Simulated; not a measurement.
# CH₃ClInN: one molecule under many settings, part 2 of 2

Gaussian basis; the settings change from run to run. The steps go on from the part before.

### Step 7. PBE0/def2-mTZVP

Options: unrestricted orbitals, D3(BJ) dispersion, the search for lower states set to off.

Contents of in.yaml:

```yaml
crystal:
  periodic: [false, false, false]
  atoms:
    - {symbol: Cl, position_ang: [-0.543697, -3.009304, -0.469514]}
    - {symbol: In, position_ang: [-1.628987, -1.512845, 1.182398]}
    - {symbol: C, position_ang: [0.447045, 1.272598, -0.020961]}
    - {symbol: N, position_ang: [0.054936, 0.076245, -0.022133]}
    - {symbol: H, position_ang: [1.217600, 1.657994, -0.693494]}
    - {symbol: H, position_ang: [0.003901, 1.977150, 0.683554]}
    - {symbol: H, position_ang: [0.510403, -0.529737, -0.705650]}
basis:
  gaussian: {orbitals: def2-mTZVP}
magnetization: {spin_polarized: true, initial_magnetization: 0}
hamiltonian: {xc: {name: PBE0}, dispersion: d3bj}
scf: {lower_state_search: off}
output: {forces: true}
```

Command:

```sh
$ dft run in.yaml --threads 2 --pin off --events-out ev --progress --plain --max-ram 4352MiB
```

Output, cut to the lines that bear on the results:

```text
Functional definition: PBE0
  name "PBE0"
  cite "Adamo & Barone, J. Chem. Phys. 110, 6158 (1999) doi:10.1063/1.478522"
  cite "Perdew, Burke & Ernzerhof, Phys. Rev. Lett. 77, 3865 (1996) doi:10.1103/PhysRevLett.77.3865"
  parent pbe
[...]
1059 factors; integrals over basis functions are off by at most 1.0e-3 eV
[...]
mean field -20267.91102093 eV, -744.8319919357 hartree, gradient 2.7e-6 eV, S^2 0.000000; 0 other end points of the search recorded, 0 dependent functions left out
[...]
reference -20267.91105553 eV, -744.8319932071 hartree; 27, 27 occupied and 78, 78 virtual orbitals, 1059 factors
Total energy: -20268.05374490 eV, -744.8372369450 hartree
Atom 0 at    -0.543697    -3.009304    -0.469514 Å, force     0.079127    -0.114121    -0.122078 eV/Å
Atom 1 at    -1.628987    -1.512845     1.182398 Å, force    -0.105274     0.097772     0.143869 eV/Å
Atom 2 at     0.447045     1.272598    -0.020961 Å, force     0.043808     0.134008    -0.000744 eV/Å
Atom 3 at     0.054936     0.076245    -0.022133 Å, force    -0.082887    -0.121870     0.046313 eV/Å
Atom 4 at     1.217600     1.657994    -0.693494 Å, force     0.005130     0.030104     0.006062 eV/Å
Atom 5 at     0.003901     1.977150     0.683554 Å, force     0.013515    -0.003350    -0.015730 eV/Å
Atom 6 at     0.510403    -0.529737    -0.705650 Å, force     0.046582    -0.022543    -0.057692 eV/Å
Dipole moment:     0.216310     1.151769     0.173087 e Å
Checks for a lower state left out: stability, starts, cluster_reference, orbital_swaps, neighbouring_geometries, increment
```

Wall time 2.8 s (2 threads of Arm Neoverse V1, shared host).

Largest force 0.203 eV/Å, dipole 5.69 D, ⟨S²⟩ 0.000.

### Step 8. wB97/ANO-RCC-VTZP

Options: unrestricted orbitals, atoms shaken by 0.08 Å.

Contents of in.yaml:

```yaml
crystal:
  periodic: [false, false, false]
  atoms:
    - {symbol: Cl, position_ang: [-0.502169, -2.975890, -0.453191]}
    - {symbol: In, position_ang: [-1.508268, -1.456484, 1.139047]}
    - {symbol: C, position_ang: [0.549552, 1.343799, -0.153416]}
    - {symbol: N, position_ang: [0.162453, 0.157943, -0.016704]}
    - {symbol: H, position_ang: [1.271803, 1.618373, -0.455090]}
    - {symbol: H, position_ang: [-0.112450, 1.934799, 0.525762]}
    - {symbol: H, position_ang: [0.275052, -0.534030, -0.785005]}
basis:
  gaussian: {orbitals: ANO-RCC-VTZP}
magnetization: {spin_polarized: true, initial_magnetization: 0}
hamiltonian: {xc: {name: wB97}}
output: {forces: true}
```

The command is unchanged.

Output, cut to the lines that bear on the results:

```text
Functional definition: wB97
  name "wB97"
  cite "Chai & Head-Gordon, J. Chem. Phys. 128, 084106 (2008) doi:10.1063/1.2834918"
  cite "Becke, J. Chem. Phys. 107, 8554 (1997) doi:10.1063/1.475007"
[...]
  # The coefficients of nought are those of the uniform gas.
[...]
      + integral(e_c_pw_opposite_spin*poly(b97_u_opposite, 1, cos1, cos2, cos3, cos4))
1560 factors; their error is unknown
422 factors; integrals over basis functions are off by at most 1.0e-4 eV
[...]
mean field -175181.69559963 eV, -6437.8085708683 hartree, gradient 6.1e-5 eV, S^2 0.000000; 0 other end points of the search recorded, 0 dependent functions left out
[...]
reference -175181.69557992 eV, -6437.8085701439 hartree; 41, 41 occupied and 163, 163 virtual orbitals, 1560 factors
Total energy: -175181.69557992 eV, -6437.8085701439 hartree
Relativity: scalar
Atom 0 at    -0.502169    -2.975890    -0.453191 Å, force     0.197869    -0.140115    -0.327867 eV/Å
Atom 1 at    -1.508268    -1.456484     1.139047 Å, force    -0.348503     0.295712     0.495077 eV/Å
Atom 2 at     0.549552     1.343799    -0.153416 Å, force   -17.587184    -5.970796    10.359588 eV/Å
Atom 3 at     0.162453     0.157943    -0.016704 Å, force    -2.010735    -1.942760    -2.312251 eV/Å
Atom 4 at     1.271803     1.618373    -0.455090 Å, force    16.673332     6.793932    -8.659772 eV/Å
Atom 5 at    -0.112450     1.934799     0.525762 Å, force     1.351609     0.741556    -0.439853 eV/Å
Atom 6 at     0.275052    -0.534030    -0.785005 Å, force     1.723613     0.222471     0.885078 eV/Å
Dipole moment:     0.222534     1.094490     0.068487 e Å
```

Wall time 52 s (2 threads of Arm Neoverse V1, shared host); peak memory 0.82 GiB.

Largest force 21.267 eV/Å, dipole 5.37 D, ⟨S²⟩ 0.000.

### Step 9. PBE/x2c-TZVPPall

Set apart from the defaults: D4 dispersion, the search for lower states set to light.

Contents of in.yaml:

```yaml
crystal:
  periodic: [false, false, false]
  atoms:
    - {symbol: Cl, position_ang: [-0.543697, -3.009304, -0.469514]}
    - {symbol: In, position_ang: [-1.628987, -1.512845, 1.182398]}
    - {symbol: C, position_ang: [0.447045, 1.272598, -0.020961]}
    - {symbol: N, position_ang: [0.054936, 0.076245, -0.022133]}
    - {symbol: H, position_ang: [1.217600, 1.657994, -0.693494]}
    - {symbol: H, position_ang: [0.003901, 1.977150, 0.683554]}
    - {symbol: H, position_ang: [0.510403, -0.529737, -0.705650]}
basis:
  gaussian: {orbitals: x2c-TZVPPall}
hamiltonian: {xc: {name: PBE}, dispersion: d4}
scf: {lower_state_search: light}
output: {forces: true}
```

Launched as before.

Output, cut to the lines that bear on the results:

```text
Functional definition: PBE
  name "PBE"
  cite "Perdew, Burke & Ernzerhof, Phys. Rev. Lett. 77, 3865 (1996) doi:10.1103/PhysRevLett.77.3865"
  parent pbe
[...]
1362 factors; their error is unknown
[...]
mean field -175153.66049486 eV, -6436.7782997710 hartree, gradient 3.5e-5 eV, S^2 0.000000; 0 other end points of the search recorded, 0 dependent functions left out
[...]
reference -175153.66053487 eV, -6436.7783012414 hartree; 41, 41 occupied and 165, 165 virtual orbitals, 1362 factors
Total energy: -175153.83058997 eV, -6436.7845506508 hartree
Relativity: scalar
Atom 0 at    -0.543697    -3.009304    -0.469514 Å, force     0.077037    -0.107482    -0.117660 eV/Å
Atom 1 at    -1.628987    -1.512845     1.182398 Å, force    -0.111236     0.063314     0.138089 eV/Å
Atom 2 at     0.447045     1.272598    -0.020961 Å, force     0.173189     0.539100     0.003132 eV/Å
Atom 3 at     0.054936     0.076245    -0.022133 Å, force    -0.353557    -0.503436     0.198635 eV/Å
Atom 4 at     1.217600     1.657994    -0.693494 Å, force     0.174978     0.110897    -0.143705 eV/Å
Atom 5 at     0.003901     1.977150     0.683554 Å, force    -0.091929     0.163527     0.151612 eV/Å
Atom 6 at     0.510403    -0.529737    -0.705650 Å, force     0.131518    -0.265920    -0.230104 eV/Å
Dipole moment:     0.220434     1.063628     0.138290 e Å
```

It took 4 s on 2 threads of Arm Neoverse V1, shared host.

Largest force 0.646 eV/Å, dipole 5.26 D.

### Step 10. wB97/def2-TZVP

This run has charge -1, multiplicity 2, a grid of angular degree 11.

Edit in.yaml of step 9 so:

```diff
@@ -11,5 +11,6 @@
 basis:
-  gaussian: {orbitals: x2c-TZVPPall}
-hamiltonian: {xc: {name: PBE}, dispersion: d4}
-scf: {lower_state_search: light}
+  gaussian: {orbitals: def2-TZVP, final_grid: {core_spheres: 5, valence_spheres: 4, degree: 11}}
+total_charge: -1
+magnetization: {spin_polarized: true, initial_magnetization: 1}
+hamiltonian: {xc: {name: wB97}}
 output: {forces: true}
```

The command is unchanged.

Output, cut to the lines that bear on the results:

```text
Functional definition: wB97
  name "wB97"
  cite "Chai & Head-Gordon, J. Chem. Phys. 128, 084106 (2008) doi:10.1063/1.2834918"
  cite "Becke, J. Chem. Phys. 107, 8554 (1997) doi:10.1063/1.475007"
[...]
  # The coefficients of nought are those of the uniform gas.
[...]
      + integral(e_c_pw_opposite_spin*poly(b97_u_opposite, 1, cos1, cos2, cos3, cos4))
1111 factors; their error is unknown
352 factors; integrals over basis functions are off by at most 3.8e-5 eV
[...]
mean field -20275.71435357 eV, -745.1187591208 hartree, gradient 3.4e-6 eV, S^2 0.757084; 4 other end points of the search recorded, 0 dependent functions left out
[...]
reference -20275.71435153 eV, -745.1187590459 hartree; 28, 27 occupied and 139, 140 virtual orbitals, 1111 factors
Total energy: -20275.71435153 eV, -745.1187590459 hartree
Atom 0 at    -0.543697    -3.009304    -0.469514 Å, force     0.347995    -0.606139    -0.573511 eV/Å
Atom 1 at    -1.628987    -1.512845     1.182398 Å, force     0.083582     0.805986     0.193958 eV/Å
Atom 2 at     0.447045     1.272598    -0.020961 Å, force     0.714734     1.978107    -0.067183 eV/Å
Atom 3 at     0.054936     0.076245    -0.022133 Å, force    -1.079162    -2.313033     0.330343 eV/Å
Atom 4 at     1.217600     1.657994    -0.693494 Å, force     0.056595     0.076376    -0.031640 eV/Å
Atom 5 at     0.003901     1.977150     0.683554 Å, force     0.022661     0.053295    -0.005699 eV/Å
Atom 6 at     0.510403    -0.529737    -0.705650 Å, force    -0.146406     0.005407     0.153734 eV/Å
Dipole moment:     0.185189     0.625640     0.022794 e Å
```

It took 12 s on 2 threads of Arm Neoverse V1, shared host; peak memory 0.48 GiB.

Largest force 2.574 eV/Å, ⟨S²⟩ 0.757.

### Step 11. All runs side by side

| level | charge | multiplicity | geometry | functions | energy (eV) | time |
| --- | --- | --- | --- | --- | --- | --- |
| B3LYP5/def2-TZVP | 0 | 1 | scaled | 167 | -20270.912 | 16 s |
| wB97M-V/def2-SVP | 0 | 1 | relaxed, point charge | 87 | -20264.759 | 8 s |
| wPBEh/def2-mTZVP | 1 | 2 | relaxed | 105 | -20260.179 | 8 s |
| PBE0-DH/ANO-RCC-VTZP | 0 | 1 | relaxed | 204 | -175144.008 | 65 s |
| PBE0-DH/def2-SVP | 0 | 1 | relaxed | 87 | -20257.176 | 10 s |
| PBE0/def2-mTZVP | 0 | 1 | relaxed | 105 | -20268.054 | 2.8 s |
| wB97/ANO-RCC-VTZP | 0 | 1 | shaken | 204 | -175181.696 | 52 s |
| PBE/x2c-TZVPPall | 0 | 1 | relaxed | 206 | -175153.831 | 4 s |
| wB97/def2-TZVP | -1 | 2 | relaxed | 167 | -20275.714 | 12 s |

### Step 12. Outcome

This closing draws on all 2 parts.

| quantity | value |
| --- | --- |
| runs | 9 |
| quickest | PBE0/def2-mTZVP, 2.8 s |
| slowest | PBE0-DH/ANO-RCC-VTZP, 65 s |
| spread of total energies, same state and geometry | 154896.7 eV |
| dipole, same state and geometry | 5.26 to 5.71 D |

In words: Run time spans a factor of 24, from PBE0/def2-mTZVP to PBE0-DH/ANO-RCC-VTZP. The jobs differ in tasks and options as well as level. Total energies at one charge and spin differ by 154897 eV between levels, so only differences within one level mean anything. Some of these runs are scalar-relativistic and others not, which shifts the totals of all-electron atoms past neon by eV; core potentials, where a basis has them, take the core out of the total altogether. At the PBE0-D4/def2-TZVP geometry and in the same state, runs without warnings or point charges leave forces up to 0.65 eV/Å (PBE/x2c-TZVPPall), against 21.3 eV/Å where the atoms were moved. At that geometry and state the dipole changes by 9 % between the lowest and highest value.
